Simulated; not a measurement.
**CH2Ga (doublet): correlated methods under varied settings at a displaced geometry (v1)**

Aim: run CH2Ga (doublet) at one geometry under a spread of methods and options, and see what each costs and gives.

Computed with an electronic-structure code, Gaussian basis. Level: the settings change from run to run.

26 further runs of the same task are left out: 4 for a known fault of the program, 8 that didn't finish, 14 set aside as unsound or not needed.

### Step 1. What is computed

The geometry is a PBE0/def2-TZVP stationary point (not a proven minimum) with its atoms shifted at random (size 0.040 Å). No spin-orbit coupling is included. The filled d shell of Ga may be among the frozen orbitals whatever the setting's name suggests; the logs give the count.

4 atoms, charge 0, spin multiplicity 2.

Atoms are counted from 1 here; the program's logs count them from 0.

Bond lengths: C1–Ga2 2.026 Å, C1–H3 1.029 Å, C1–H4 1.066 Å. Angles: Ga2–C1–H3 123.1°, Ga2–C1–H4 124.6°, H3–C1–H4 112.3°.

Coordinates:

```xyz
4
CH2Ga
C     0.00080    0.01316    1.67269
Ga   -0.00004   -0.00299   -0.35337
H     0.04793   -0.84339    2.24112
H    -0.05485    0.89322    2.27092
```

### Step 2. CASSCF(3,6)/cc-pVDZ

in.yaml

```yaml
crystal:
  periodic: [false, false, false]
  atoms:
    - {symbol: C, position_ang: [0.000796, 0.013156, 1.672686]}
    - {symbol: Ga, position_ang: [-0.000037, -0.002987, -0.353370]}
    - {symbol: H, position_ang: [0.047927, -0.843386, 2.241117]}
    - {symbol: H, position_ang: [-0.054850, 0.893219, 2.270920]}
basis:
  gaussian: {orbitals: cc-pVDZ}
magnetization: {spin_polarized: false, initial_magnetization: 1}
correlation: {active_space: {window: {electrons: 3, orbitals: 6}}}
accuracy: high
output: {forces: true}
```

Run with:

```console
$ dft run in.yaml --threads 1 --pin off --events-out ev --progress --plain --max-ram 2393MiB
```

The log of the run:

```text
Functional definition: HF
  name "HF"
  cite "Fock, Z. Phys. 61, 126 (1930) doi:10.1007/BF01340294"
  parent pbe
  exchange = exact_x
  correlation = 0
1075 factors; integrals over basis functions are off by at most 4.5e-9 eV
mean field evaluation 1: about -53387.7157 eV, gradient 3.0e1 eV
mean field evaluation 2: about -53387.7440 eV, gradient 3.0e1 eV
mean field evaluation 4: about -53392.4878 eV, gradient 5.4e0 eV
mean field evaluation 8: about -53393.6114 eV, gradient 1.3e0 eV
mean field evaluation 16: about -53393.7205 eV, gradient 5.8e-3 eV
mean field evaluation 32: about -53389.1460 eV, gradient 1.2e1 eV
mean field -53393.72051369 eV, -1962.1830373144 hartree, gradient 2.7e-8 eV, S^2 0.750000; 1 other end points of the search recorded, 0 dependent functions left out
reference -53393.72051369 eV, -1962.1830373144 hartree; 20, 19 occupied and 31, 32 virtual orbitals, 1075 factors
state -53394.62541568 eV, -1962.2162918494 hartree
the orbitals are reached from a further start. From the first start the search ends at -53394.59834417 eV, -1962.2152969895 hartree
the calculation of the forces begins
Total energy: -53394.62541568 eV, -1962.2162918494 hartree
Atom 0 at     0.000796     0.013156     1.672686 Å, force    -0.079643     1.395891    -2.224562 eV/Å
Atom 1 at    -0.000037    -0.002987    -0.353370 Å, force     0.000938     0.024260     0.047780 eV/Å
Atom 2 at     0.047927    -0.843386     2.241117 Å, force     0.129867    -2.289251     1.580924 eV/Å
Atom 3 at    -0.054850     0.893219     2.270920 Å, force    -0.051162     0.869100     0.595857 eV/Å
Dipole moment:    -0.000691    -0.001315     0.138267 e Å
```

It took 11 s on 1 thread of Arm Neoverse N1, shared host.

From the report: 90 determinants; active occupations 1.89, 1.00, 0.05, 0.04, 0.01, 0.00.

### Step 3. CCSD on UHF/cc-pVDZ

Edit in.yaml of step 2 so:

```diff
@@ -9,5 +9,5 @@
   gaussian: {orbitals: cc-pVDZ}
-magnetization: {spin_polarized: false, initial_magnetization: 1}
-correlation: {active_space: {window: {electrons: 3, orbitals: 6}}}
+magnetization: {spin_polarized: true, initial_magnetization: 1}
+correlation: {method: ccsd, electrons: outside_noble_gas}
 accuracy: high
-output: {forces: true}
+scf: {lower_state_search: light}
```

The command is unchanged.

The log of the run, shortened:

```text
Functional definition: HF
  name "HF"
  cite "Fock, Z. Phys. 61, 126 (1930) doi:10.1007/BF01340294"
  parent pbe
[...]
1075 factors; integrals over basis functions are off by at most 4.5e-9 eV
[...]
mean field -53393.81454042 eV, -1962.1864927331 hartree, gradient 3.3e-8 eV, S^2 0.760950; 15 other end points of the search recorded, 0 dependent functions left out
determinant -53393.81454042 eV, -1962.1864927331 hartree, with singles and doubles -53399.00576294 eV, -1962.3772666420 hartree
determinant -53392.33654971 eV, -1962.1321775763 hartree, with singles and doubles -53397.60071306 eV, -1962.3256320112 hartree
determinant -53392.24836418 eV, -1962.1289368180 hartree, with singles and doubles -53397.63735582 eV, -1962.3269786080 hartree
determinant -53392.00362964 eV, -1962.1199429895 hartree, with singles and doubles -53396.58741188 eV, -1962.2883938798 hartree
determinant -53391.91488594 eV, -1962.1166817185 hartree, with singles and doubles -53397.70021525 eV, -1962.3292886494 hartree
determinant -53391.55525251 eV, -1962.1034654339 hartree, with singles and doubles -53396.39072307 eV, -1962.2811656993 hartree
determinant -53391.09239962 eV, -1962.0864559038 hartree, with singles and doubles -53396.21386933 eV, -1962.2746664442 hartree
determinant -53390.60968279 eV, -1962.0687163875 hartree, with singles and doubles -53395.73242781 eV, -1962.2569737947 hartree
15 core orbitals not correlated: weight in the atoms' cores, before any rotation towards them, 0.995 or more for the frozen orbitals, at most 0.004 for the correlated occupied ones
reference -53393.81454042 eV, -1962.1864927331 hartree; 5, 4 occupied and 31, 32 virtual orbitals, 1075 factors
second order -4.33263190 eV of doubles, -0.00000000 eV of singles
cycle   1  -5.19127181 eV  change   -4.9e-5 eV  update   6.0e-4
[...]
cycle  25  -5.19141682 eV  change   6.1e-10 eV  update  9.5e-10
Total energy: -53399.00595724 eV, -1962.3772737823 hartree
```

It took 30 s on 1 thread of Arm Neoverse N1, shared host.

From the report: ⟨S²⟩ of the determinant 0.761 (pure doublet: 0.75); correlation -5.1914 eV; T1 0.014; largest double amplitude 0.09.

### Step 4. CCSDT(Q) on ROHF/STO-3G

in.yaml

```yaml
crystal:
  periodic: [false, false, false]
  atoms:
    - {symbol: C, position_ang: [0.000796, 0.013156, 1.672686]}
    - {symbol: Ga, position_ang: [-0.000037, -0.002987, -0.353370]}
    - {symbol: H, position_ang: [0.047927, -0.843386, 2.241117]}
    - {symbol: H, position_ang: [-0.054850, 0.893219, 2.270920]}
basis:
  gaussian: {orbitals: STO-3G}
magnetization: {spin_polarized: false, initial_magnetization: 1}
hamiltonian: {pseudopotentials: {relativity: scalar}}
correlation: {method: ccsdt_q, electrons: outside_noble_gas}
scf: {omitted_lower_state_checks: [cluster_reference]}
```

The command is unchanged.

The log of the run, shortened:

```text
Functional definition: HF
  name "HF"
  cite "Fock, Z. Phys. 61, 126 (1930) doi:10.1007/BF01340294"
  parent pbe
[...]
327 factors; integrals over basis functions are off by at most 3.4e-8 eV
[...]
mean field -53175.34294975 eV, -1954.1578098612 hartree, gradient 3.2e-10 eV, S^2 0.750000; 21 other end points of the search recorded, 0 dependent functions left out
15 core orbitals not correlated: weight in the atoms' cores, before any rotation towards them, 0.106 or more for the frozen orbitals, at most 0.110 for the correlated occupied ones
reference -53175.34294975 eV, -1954.1578098612 hartree; 5, 4 occupied and 5, 6 virtual orbitals, 327 factors
second order -1.91214658 eV of doubles, -0.00020374 eV of singles
cycle   1  -2.22817972 eV  change   -4.7e-1 eV  update   6.6e-2
[...]
cycle  17  -2.56922960 eV  change    3.8e-7 eV  update   5.4e-7
perturbative correction -0.00567089 eV, -0.0002084013 hartree
WARN: these amplitudes may be one of several solutions (largest doubles amplitude 0.10, level shift 1.93 eV)
Total energy: -53177.91785023 eV, -1954.2524357087 hartree
Relativity: scalar
Checks for a lower state left out: cluster_reference
```

Run time: 4.4 s. Hardware: 1 thread of Arm Neoverse N1, shared host.

From the report: correlation -2.5749 eV; T1 0.016; largest double amplitude 0.10. The report flags that the cluster equations may have other roots.

### Step 5. CISD/def2-SVP

in.yaml

```yaml
crystal:
  periodic: [false, false, false]
  atoms:
    - {symbol: C, position_ang: [0.000796, 0.013156, 1.672686]}
    - {symbol: Ga, position_ang: [-0.000037, -0.002987, -0.353370]}
    - {symbol: H, position_ang: [0.047927, -0.843386, 2.241117]}
    - {symbol: H, position_ang: [-0.054850, 0.893219, 2.270920]}
basis:
  gaussian: {orbitals: def2-SVP}
magnetization: {spin_polarized: false, initial_magnetization: 1}
correlation: {active_space: {ras: {orbitals: [4, 1, 36], electrons: 9, max_holes: 2, max_particles: 2}, fixed_orbitals: true}}
scf: {lower_state_search: off}
output: {forces: true}
```

The command is unchanged.

The log of the run, shortened:

```text
Functional definition: HF
  name "HF"
  cite "Fock, Z. Phys. 61, 126 (1930) doi:10.1007/BF01340294"
  parent pbe
[...]
569 factors; integrals over basis functions are off by at most 1.3e-3 eV
[...]
mean field -53386.98717546 eV, -1961.9355916984 hartree, gradient 2.2e-6 eV, S^2 0.750000; 0 other end points of the search recorded, 0 dependent functions left out
reference -53386.98717546 eV, -1961.9355916984 hartree; 20, 19 occupied and 36, 37 virtual orbitals, 569 factors
state -53391.86240149 eV, -1962.1147529504 hartree
[...]
Total energy: -53391.86240149 eV, -1962.1147529504 hartree
Atom 0 at     0.000796     0.013156     1.672686 Å, force    -0.078040     1.406636    -2.391321 eV/Å
Atom 1 at    -0.000037    -0.002987    -0.353370 Å, force     0.000919     0.020953    -0.038002 eV/Å
Atom 2 at     0.047927    -0.843386     2.241117 Å, force     0.141173    -2.497906     1.704827 eV/Å
Atom 3 at    -0.054850     0.893219     2.270920 Å, force    -0.064052     1.070316     0.724495 eV/Å
Dipole moment:    -0.000623     0.000034     0.188058 e Å
Checks for a lower state left out: starts, cluster_reference, orbital_swaps, neighbouring_geometries, increment
```

Wall time 7.5 s (1 thread of Arm Neoverse N1, shared host).

From the report: 55,121 determinants.

### Step 6. The runs in one table

Where basis and cores are those of an earlier UCCSDT(Q)/cc-pVDZ run (-53399.1611 eV), and the state is the same kind, the miss against it is given. † marks a result that the program doubts.

```csv
level,correlated,functions,energy (eV),from UCCSDT(Q) (meV),time
"CASSCF(3,6)/cc-pVDZ",,51,-53394.6254,4535.7,11 s
CCSD on UHF/cc-pVDZ,outside noble gas,51,-53399.0060,155.2,30 s
CCSDT(Q) on ROHF/STO-3G (relativity set) †,outside noble gas,25,-53177.9179,,4.4 s
CISD/def2-SVP,outside noble gas,56,-53391.8624,,7.5 s
```

### Step 7. Outcome

| quantity | value |
| --- | --- |
| runs | 4 |
| quickest | CCSDT(Q) on ROHF/STO-3G (relativity set) †, 4.4 s |
| slowest | CCSD on UHF/cc-pVDZ, 30 s |

In words: Total energies in different bases, with other cores or another treatment of relativity can't be set against each other. CCSD on UHF/cc-pVDZ took 7 times as long as CCSDT(Q) on ROHF/STO-3G (relativity set) †; the jobs differ in more than the method. Hartree-Fock, CASSCF and CASCI lack dynamic correlation by design.
